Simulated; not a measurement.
# MoS2 (R-3m): one cell, many starting occupations

Aim: start the open shells of MoS2 (R-3m) from different occupation matrices at one fixed cell, and see in which states the SCF ends. Cell and atoms stay fixed.

The COD entry's cell or inner coordinates are ideal or old and differ from later refinements, so a difference from it is no clean test against experiment.

Program: an electronic-structure code. Level of theory: DFT r²SCAN+U (U_eff = 2.5 eV on Mo d), plane waves, PAW. These are calculated values, not measurements.

**1. The system as given**

It takes space group R-3m (No. 166, trigonal). Conventional cell: a = 3.171 Å, b = 3.171 Å, c = 18.345 Å, α = 90.00°, β = 90.00°, γ = 120.00°. Around Mo (site symmetry -3m) lie 6 S at 2.39 Å. S (site symmetry 3m) has 3 Mo at 2.39 Å as nearest neighbours.

As a file:

```xyz
3
Lattice="1.5855 0.9154 6.1150 -1.5855 0.9154 6.1150 0.0000 -1.8308 6.1150" Properties=species:S:1:pos:R:3 pbc="T T T"
Mo    0.0000    0.0000    0.0000
S     0.0000    0.0000   13.7587
S     0.0000    0.0000    4.5862
```

Magnetic order typed: ferromagnetic.

The runs: from atoms, symmetry kept, no search; natural orbitals of the symmetric run, filled by rank; random orbitals: single harmonics, first filling; random orbitals: fully mixed, first filling; random orbitals: drawn by pairs, first filling.

**2. From atoms, symmetry kept, no search**

File input.yaml:

```yaml
crystal:
  lattice:
    - [1.58550029, 0.91538902, 6.11499825]
    - [-1.58550029, 0.91538902, 6.11499825]
    - [0.0, -1.83077804, 6.11499825]
  atoms:
    - { symbol: Mo, position: [0.0, 0.0, 0.0], spin: 2.0 }
    - { symbol: S, position: [0.75, 0.75, 0.75] }
    - { symbol: S, position: [0.25, 0.25, 0.25] }
basis:
  ecutwfc: 500
  ecutrho_ratio: 4
kpoints:
  mp_grid: { grid: [7, 7, 7] }
hamiltonian:
  xc: r2scan
  hubbard: { sites: [{ site: 0, l: d, u_eff: 2.5 }] }
scf:
  occupations: { method: gaussian, width: 0.05 }
  lower_state_search: "off"
  max_iter: 150
output:
  forces: true
  stress: true
  eigenvalues: true
  populations: true
  hubbard: { sites: [{ site: 0, l: d }] }
magnetization:
  spin_polarized: true
```

Run with:

```console
dft run input.yaml --threads 4 --pin off --max-ram 6144MiB --backend cpu --events-out ev --progress --plain --runs-dir out
```

Standard output:

```text
Warning: RAYON_NUM_THREADS=4 ignored (pool sized by the plan → 4); use --threads N
basis.fft_grid_basis auto: the FFT boxes are laid along the combinations [[1, 0, -1], [0, 1, -1], [0, 0, 1]] of the cell's own vectors, 3.171, 3.171 and 6.383 Å long. The dense box has 24×24×48 points. Along the cell's own vectors, as sized, it would have 48×48×48, 4.00 times as many. Of the 12 symmetry operations that the crystal satisfies within crystal.symmetry.tolerance (time reversal apart; of a slab, those that keep its plane) the dense box along the cell's own vectors carries 12, and the one as laid loses 8 of those. basis.fft_grid_basis: typed keeps the cell's own vectors: state it where this run's energies or levels are differenced outside the engine with another run's, or held beside a run that keeps those vectors.
Mo: projections on atomic orbitals take those of the free atom [Ar 3d10] 4s2 4p6 4d5 5s1, of charge +0.00 (hamiltonian.pseudopotentials.projection_atoms); the dataset's partial waves leave at most 6.0e-6 of an orbital's norm unspanned inside its sphere
S: projections on atomic orbitals take those of the free atom [Ne] 3s2 3p4, of charge +0.00 (hamiltonian.pseudopotentials.projection_atoms); the dataset's partial waves leave at most 1.6e-7 of an orbital's norm unspanned inside its sphere
Engine: dft, x86_64-unknown-linux-gnu
Pseudopotentials: kind: paw
Pseudopotential: Mo, paw, valence charge 14, recommended cutoff 500 eV (meta_gga), Mo.paw
Pseudopotential: S, paw, valence charge 6, recommended cutoff 500 eV (meta_gga), S.paw
Functional definition: r2SCAN
  parameter k0 = 0.174
  parameter k1 = 0.065
  parameter a1 = 4.9479
  exchange = r2scan_x(k0 = k0, k1 = k1, a1 = a1)
  correlation = r2scan_c
Crystal: 3 atoms, lattice volume = 53.250 Å³
Basis set: ecut = 500 eV, 1355 PW (Γ), FFT grids on a1−a3, a2−a3, a3, exchange–correlation on 96×96×192 points (64 copies of the dense FFT grid, shifted against one another)
Bands: 18, of which v1, the nominal top of the filled ones, is band 13 counted from 1 (12 counted from 0)
Symmetry: 12 space group operations
Space group: R-3m (ITA 166), of the structure as read, at distance tolerance 3.8e-5 Å
Magnetic group: BNS 166.97 (UNI 1327), of the structure as read, at distance tolerance 3.8e-5 Å
k-points: 44 of 343
Non-local potential: Mo, projectors of the file, l = 0: 3, l = 1: 2, l = 2: 2, l = 3: 1
Non-local potential: S, projectors of the file, l = 0: 2, l = 1: 2, l = 2: 2
PAW form: soft (Blöchl's): semilocal exchange-correlation on the pseudo side does not see the compensation charge
PAW frozen core: Mo, regenerated for the run's functional (the file was generated under x = pbe(κ = 0.804, μ = 0.2195149727645171), c = pbe(β = 0.06672455060314922))
PAW frozen core: S, regenerated for the run's functional (the file was generated under x = pbe(κ = 0.804, μ = 0.2195149727645171), c = pbe(β = 0.06672455060314922))
PAW one-centre angular grid: Mo, 590 points (default); XC on 160 Gauss nodes
PAW one-centre angular grid: S, 302 points (default); XC on 160 Gauss nodes
Initial density: superposition of atomic densities (chi_scale 0.1, normalization cell)
Starting moments: Σ|m| = 2 μB on 1 of 3 sites
Initial wavefunctions: pseudopotential atomic-orbital guess
Functional: x = r2scan, c = r2scan; τ floored in thin density (d = 2e-4 eV/Å³)
SCF iter   1: F=-6773.411810 eV  HF=-6778.859161 eV  |F-HF|=5.45e0  |Δ(HF+E_count)|=         —  Δρ=7.31e-2 (↑7.31e-2 ↓3.58e-2)  dr2=7.14e0  dr2_τ=1.31e-1  dr2_m=6.36e-1  M=1.183 μB ∫|m|=1.339 μB  β_m=0.30  ethr=3.10e-3  ⟨swp⟩=6.1  Hψ=9217  notcnv=0
preconditioner: auto → none  [insulator: Δε(μ)=0.065 eV  Ē_g=10.343 eV  σ=0.050 eV  W_gap=0.56  n_scr=16 (ndim 8)  ℏωp=21.6 eV  f_vac=0.002  D(μ)=1.55/eV (n_scr^D=4)  ε∞_Penn≈5.4]
SCF iter   2: F=-6774.684642 eV  HF=-6778.204228 eV  |F-HF|=3.52e0  |Δ(HF+E_count)|=   6.55e-1  Δρ=3.88e-2 (↑2.27e-2 ↓3.88e-2)  dr2=4.28e0  dr2_τ=1.64e-1  dr2_m=2.13e-1  M=1.138 μB ∫|m|=1.502 μB  β_m=0.30  ethr=3.10e-3  ⟨swp⟩=3.5  Hψ=4593  notcnv=0  defer=61  κ⁻¹=1.0e0(r=1)
preconditioner: auto → Kerker (q_TF=auto, 2.421 Å⁻¹)  [metal: Δε(μ)=0.017 eV  Ē_g=9.478 eV  σ=0.050 eV  W_gap=0.19  n_scr=16 (ndim 8)  ℏωp=21.6 eV  f_vac=0.005  D(μ)=3.61/eV (n_scr^D=36)]
spin=Collinear: Kerker preconditioning applied to the charge; magnetization (m = ρ↑ − ρ↓) channel mixes plain (no charge-response kernel on spin).
SCF iter   3: F=-6777.693864 eV  HF=-6777.862013 eV  |F-HF|=1.68e-1  |Δ(HF+E_count)|=   3.42e-1  Δρ=2.76e-2 (↑2.76e-2 ↓2.14e-2)  dr2=5.93e-1  dr2_τ=3.47e-2  dr2_m=1.85e-1  M=1.008 μB ∫|m|=1.315 μB  β_m=0.30  ethr=3.10e-3  ⟨swp⟩=3.1  Hψ=3445  notcnv=0  defer=55  κ⁻¹=1.3e-3(r=2)
SCF iter   4: F=-6776.206469 eV  HF=-6778.088816 eV  |F-HF|=1.88e0  |Δ(HF+E_count)|=   2.27e-1  Δρ=2.85e-2 (↑1.77e-2 ↓2.85e-2)  dr2=2.21e0  dr2_τ=3.30e-2  dr2_m=7.36e-2  M=0.972 μB ∫|m|=1.390 μB  β_m=1.00  ethr=2.28e-3  ⟨swp⟩=2.6  Hψ=3689  notcnv=0  defer=43  κ⁻¹=9.9e-5(r=3)
SCF iter   5: F=-6777.948879 eV  HF=-6777.901777 eV  |F-HF|=4.71e-2  |Δ(HF+E_count)|=   1.87e-1  Δρ=7.13e-3 (↑7.13e-3 ↓5.98e-3)  dr2=1.96e-2  dr2_τ=2.17e-2  dr2_m=1.71e-2  M=0.780 μB ∫|m|=1.177 μB  β_m=0.30  ethr=2.28e-3  ⟨swp⟩=3.0  Hψ=3473  notcnv=0  defer=44  κ⁻¹=2.0e-5(r=4)
SCF iter   6: F=-6777.925674 eV  HF=-6777.944678 eV  |F-HF|=1.90e-2  |Δ(HF+E_count)|=   4.29e-2  Δρ=9.82e-3 (↑9.82e-3 ↓3.78e-3)  dr2=6.57e-2  dr2_τ=1.20e-3  dr2_m=1.92e-2  M=0.703 μB ∫|m|=1.094 μB  β_m=1.20  ethr=7.54e-5  ⟨swp⟩=2.6  Hψ=3518  notcnv=0  defer=47
Mixer restart at iter 6: flushing history
spin-set hold released at iteration 6 (site moments contracting): the magnetisation degrees of freedom join the quasi-Newton model from the next iteration; the mixer history was flushed
SCF iter   7: F=-6778.004474 eV  HF=-6777.965789 eV  |F-HF|=3.87e-2  |Δ(HF+E_count)|=   2.11e-2  Δρ=4.43e-3 (↑4.43e-3 ↓2.88e-3)  dr2=9.91e-3  dr2_τ=1.37e-3  dr2_m=4.94e-3  M=0.514 μB ∫|m|=0.931 μB  β_m=1.20  ethr=7.54e-5  ⟨swp⟩=2.8  Hψ=3337  notcnv=0  defer=47  κ⁻¹=1.0e0(r=1)
SCF iter   8: F=-6778.066581 eV  HF=-6778.008999 eV  |F-HF|=5.76e-2  |Δ(HF+E_count)|=   4.32e-2  Δρ=4.66e-3 (↑4.66e-3 ↓4.33e-3)  dr2=6.95e-3  dr2_τ=1.29e-3  dr2_m=8.21e-3  M=0.255 μB ∫|m|=0.731 μB  β_m=1.20  ethr=3.81e-5  ⟨swp⟩=2.2  Hψ=3420  notcnv=0  defer=47  κ⁻¹=7.7e-2(r=2)
SCF iter   9: F=-6778.011754 eV  HF=-6777.969813 eV  |F-HF|=4.19e-2  |Δ(HF+E_count)|=   3.92e-2  Δρ=4.20e-3 (↑4.20e-3 ↓3.64e-3)  dr2=5.71e-3  dr2_τ=8.87e-4  dr2_m=6.27e-3  M=0.493 μB ∫|m|=0.912 μB  β_m=1.20  ethr=2.67e-5  ⟨swp⟩=2.0  Hψ=3351  notcnv=0  defer=46  κ⁻¹=1.0e-2(r=3)
[... 6 lines left out ...]
SCF iter  16: F=-6777.932511 eV  HF=-6777.932487 eV  |F-HF|=2.44e-5  |Δ(HF+E_count)|=   3.69e-4  Δρ=3.50e-4 (↑3.50e-4 ↓2.99e-4)  dr2=1.90e-4  dr2_τ=2.30e-6  dr2_m=1.68e-5  M=1.275 μB ∫|m|=1.439 μB  β_m=1.20  ethr=1.85e-6  ⟨swp⟩=2.4  Hψ=3142  notcnv=0  defer=42  κ⁻¹=2.7e-4(r=8)
SCF iter  17: F=-6777.932364 eV  HF=-6777.932613 eV  |F-HF|=2.49e-4  |Δ(HF+E_count)|=   1.26e-4  Δρ=5.25e-4 (↑5.25e-4 ↓2.43e-4)  dr2=4.20e-4  dr2_τ=6.04e-6  dr2_m=1.82e-5  M=1.314 μB ∫|m|=1.485 μB  β_m=1.20  ethr=7.29e-7  ⟨swp⟩=2.0  Hψ=3059  notcnv=0  defer=42  κ⁻¹=6.6e-5(r=8)
SCF iter  18: F=-6777.932591 eV  HF=-6777.932596 eV  |F-HF|=4.35e-6  |Δ(HF+E_count)|=   1.78e-5  Δρ=1.15e-4 (↑1.15e-4 ↓1.11e-4)  dr2=2.54e-5  dr2_τ=2.84e-7  dr2_m=2.52e-6  M=1.301 μB ∫|m|=1.474 μB  β_m=1.20  ethr=7.29e-7  ⟨swp⟩=2.2  Hψ=3060  notcnv=0  defer=42  κ⁻¹=1.2e-4(r=8)
SCF iter  19: F=-6777.932613 eV  HF=-6777.932611 eV  |F-HF|=1.97e-6  |Δ(HF+E_count)|=   1.53e-5  Δρ=5.43e-5 (↑5.43e-5 ↓4.08e-5)  dr2=2.99e-6  dr2_τ=6.82e-8  dr2_m=4.47e-7  M=1.292 μB ∫|m|=1.463 μB  β_m=1.20  ethr=9.77e-8  ⟨swp⟩=2.0  Hψ=2616  notcnv=0  defer=42  κ⁻¹=2.8e-5(r=8)
SCF iter  20: F=-6777.932616 eV  HF=-6777.932616 eV  |F-HF|=6.79e-7  |Δ(HF+E_count)|=   4.71e-6  Δρ=4.81e-5 (↑4.81e-5 ↓3.12e-5)  dr2=1.67e-6  dr2_τ=5.84e-8  dr2_m=3.50e-7  M=1.292 μB ∫|m|=1.463 μB  β_m=1.20  ethr=1.15e-8  ⟨swp⟩=2.0  Hψ=2620  notcnv=0  defer=42  κ⁻¹=8.9e-6(r=8)
SCF iter  21: F=-6777.932617 eV  HF=-6777.932617 eV  |F-HF|=1.68e-7  |Δ(HF+E_count)|=   1.15e-6  Δρ=1.88e-5 (↑1.88e-5 ↓1.15e-5)  dr2=4.51e-7  dr2_τ=8.75e-9  dr2_m=3.15e-8  M=1.294 μB ∫|m|=1.465 μB  β_m=1.20  ethr=6.43e-9  ⟨swp⟩=2.0  Hψ=2592  notcnv=0  defer=42  κ⁻¹=1.6e-5(r=8)
SCF iter  22: F=-6777.932618 eV  HF=-6777.932618 eV  |F-HF|=7.38e-8  |Δ(HF+E_count)|=   7.25e-7  Δρ=9.48e-6 (↑9.48e-6 ↓6.61e-6)  dr2=7.30e-8  dr2_τ=2.19e-9  dr2_m=1.09e-8  M=1.295 μB ∫|m|=1.467 μB  β_m=1.20  ethr=3.85e-10  ⟨swp⟩=6.2  Hψ=7504  notcnv=0  κ⁻¹=1.3e-5(r=8)
iter 23 did not close the SCF: its close was put off for a magnetic moment that had not settled (scf_convergence_deferred on its scf_iter line)
SCF iter  23: F=-6777.932618 eV  HF=-6777.932618 eV  |F-HF|=1.74e-8  |Δ(HF+E_count)|=   1.86e-7  Δρ=5.61e-6 (↑5.61e-6 ↓5.51e-6)  dr2=4.31e-8  dr2_τ=1.34e-9  dr2_m=2.28e-9  M=1.295 μB ∫|m|=1.467 μB  β_m=1.20  ethr=2.81e-10  ⟨swp⟩=5.5  Hψ=6774  notcnv=0  κ⁻¹=1.0e-5(r=8)
SCF iter  24: F=-6777.932618 eV  HF=-6777.932618 eV  |F-HF|=4.28e-9  |Δ(HF+E_count)|=   1.98e-8  Δρ=3.01e-6 (↑2.62e-6 ↓3.01e-6)  dr2=1.22e-8  dr2_τ=2.81e-10  dr2_m=8.29e-10  M=1.295 μB ∫|m|=1.467 μB  ethr=1.66e-10  ⟨swp⟩=2.3  Hψ=5714  notcnv=0
the SCF closed 130.83 meV above the free energy of iteration 8 of the SCF that came to this state, or of a state that it met there and left: the closed state is not the lowest of this functional
SCF 1 converged in 24 iterations: F = -6777.932618 eV  dr2 = 1.22e-8
this state was not tested for a lower state beside it, because the mixer in use, unlike msr1, does not test its closes by its own steps (another_mixer; see scf.mixing.algorithm and scf.lower_state_search)
SCF converged after 24 iterations
Magnetization: 1.2953 μB (13.6476 up, 12.3524 down)
Absolute magnetization: 1.4666 μB (∫|ρ↑−ρ↓|, with the PAW one-centre terms)
Spin contamination: 0.1032 ħ² per cell (⟨S²⟩ above its minimum at these occupations)
Per-site moments (μB) at R_I (Å): [(0.9635455021676578, 0.9838642517170558), (-0.014576784902621315, 0.9838642517170562), (-0.01457678490262124, 0.9838642517170558)]
Free energy (F): -6777.932618 eV
Harris-Foulkes:  -6777.932618 eV  (|F-HF|=4.28e-9)
Internal energy: -6777.929016 eV  (E = F + TS)
E sigma→0 (E₀):  -6777.930817 eV
Entropy (-TS):   -0.003601 eV (-1.200 meV/atom)
Fermi energy:    10.928373 eV
--- Per-component energies (eV) ---
  E_band       = -173.197730
  E_kinetic    = 659.573558
  E_local      = -1978.016096  (includes V_loc(G=0)·N_el)
  E_nonlocal   = 200.211285
  E_hartree    = 761.457121
  E_xc         = -363.778688
  E_vxc        = -447.462992  (∫ρ·V_xc dr)
  E_hubbard    = 2.722519  (on-site DFT+U / exact-exchange correction)
  E_vhub       = -0.895736  (the Hubbard potential's part of the band-sum identity)
  E_paw        = -4436.717927  (= ΣΔE_a)
  E_vpaw       = -155.263121  (= ΣTr[D̂ρ^β])
  E_aug_tail   = 0.000008  (compensation charges beyond the density's cutoff)
  E_vtau       = 25.743093  (kinetic-family band-sum trace: ∫τ·v_τ [+ j·A + Jᵃ·Aᵃ] dr)
  E_ewald      = -1622.940059
  E_core_change = -0.440737  (= ΣΔE_core)
  E_smearing   = -0.003601  (= −TS)
  E_closure    = -0.000000  (closes the sum)
  Σ components = -6777.932618   (vs F -6777.932618, Δ=0.00e0)
--- Forces (eV/Å), atoms counted from 1 ---
  atom   1  Mo     0.00000000    -0.00000000    -0.00000000
  atom   2  S      0.00000000    -0.00000000     1.03442954
  atom   3  S      0.00000000     0.00000000    -1.03442954
  max |Σ_I F_I| component: 4.63e-18 eV/Å
--- Stress (GPa, compression-positive) ---
       14.932319       0.000000      -0.000000
        0.000000      14.932319      -0.000000
        0.000000      -0.000000       9.979511
  P = ⅓ Tr σ = 13.2814 GPa (132.814 kbar)
--- Band table (eV; the first three rows and the last of 88) ---
  k-point 0 ↑: bands = ["-53.0358", "-26.4641", "-26.3642", "-26.3642", "-4.7804", "-3.0601", "3.6364", "6.3531", "6.3531", "8.6908", "8.6908", "9.1946", "9.4927", "10.8349", "10.8349", "14.6063", "14.6063", "17.6343"]
  k-point 1 ↑: bands = ["-53.0276", "-26.4486", "-26.4435", "-26.3825", "-4.4365", "-3.0124", "4.0630", "5.7525", "6.6376", "7.6741", "8.1683", "9.1683", "9.6382", "10.8057", "11.2220", "13.9410", "14.4178", "18.8211"]
  k-point 2 ↑: bands = ["-53.0101", "-26.6202", "-26.4233", "-26.4112", "-3.6051", "-2.8258", "4.4909", "5.4108", "5.9806", "6.7056", "8.2237", "8.5426", "8.7593", "11.2810", "11.4801", "14.3846", "14.4064", "18.3731"]
  k-point 43 ↓: bands = ["-52.0163", "-25.6508", "-25.1157", "-25.0520", "-4.1826", "-3.4002", "5.4945", "5.8608", "7.1781", "8.2426", "8.6840", "9.7288", "11.2172", "12.4198", "12.5387", "14.2526", "14.9501", "18.8911"]
Occupation matrices written to <dir>
--- Löwdin populations: 3 sites ---
  site symbol       q [e]    m [muB]
     0     Mo     13.5599     1.3238
     1      S      6.1231    -0.0175
     2      S      6.1231    -0.0175
  spilling = 0.007463 (of n_electrons = 26.000000)
--- Occupation matrices: 1 shell (run DFT+U table (all-electron-ortho-atomic); ε = 1.13e-2) ---
  Mo0 d_4D: site group D3d (-3m)
  Mo0 d_4D up     Tr n = 3.1935  λ = 0.505 0.505 0.522 0.831 0.831  [2× xz 0.35 Eg(1.00) | z2 1.00 A1g(1.00) | 2× x2-y2 0.35 Eg(1.00)]
  Mo0 d_4D dn     Tr n = 1.8791  λ = 0.296 0.296 0.379 0.454 0.454  [2× x2-y2 0.41 Eg(1.00) | z2 1.00 A1g(1.00) | 2× xz 0.41 Eg(1.00)]
  Tr n, λ and their labels are of the run-group-symmetrised matrices; stabiliser: 12 of 24 elements of G0×{1,Θ} (closed), max defect 3.7e-15 at τ = 2.4e-3
```

It took 3.5 s on 4 threads of AMD EPYC 9B45 (Zen 5), shared host; peak memory 0.62 GiB.

It ends with no gap, pressure 13.3 GPa, moments in spheres Mo 0.96 μB, largest force component 1.03 eV/Å, 12 symmetry operations imposed.

How the shells are filled (orbitals counted by the eigenvalues of the occupation matrices):

```tsv
shell	channel	electrons	over 0.8	0.2 to 0.8	under 0.2
Mo 4d (atom 1)	up	3.19	2	3	0
Mo 4d (atom 1)	down	1.88	0	5	0
```

(Continued in part 2 of 4.)
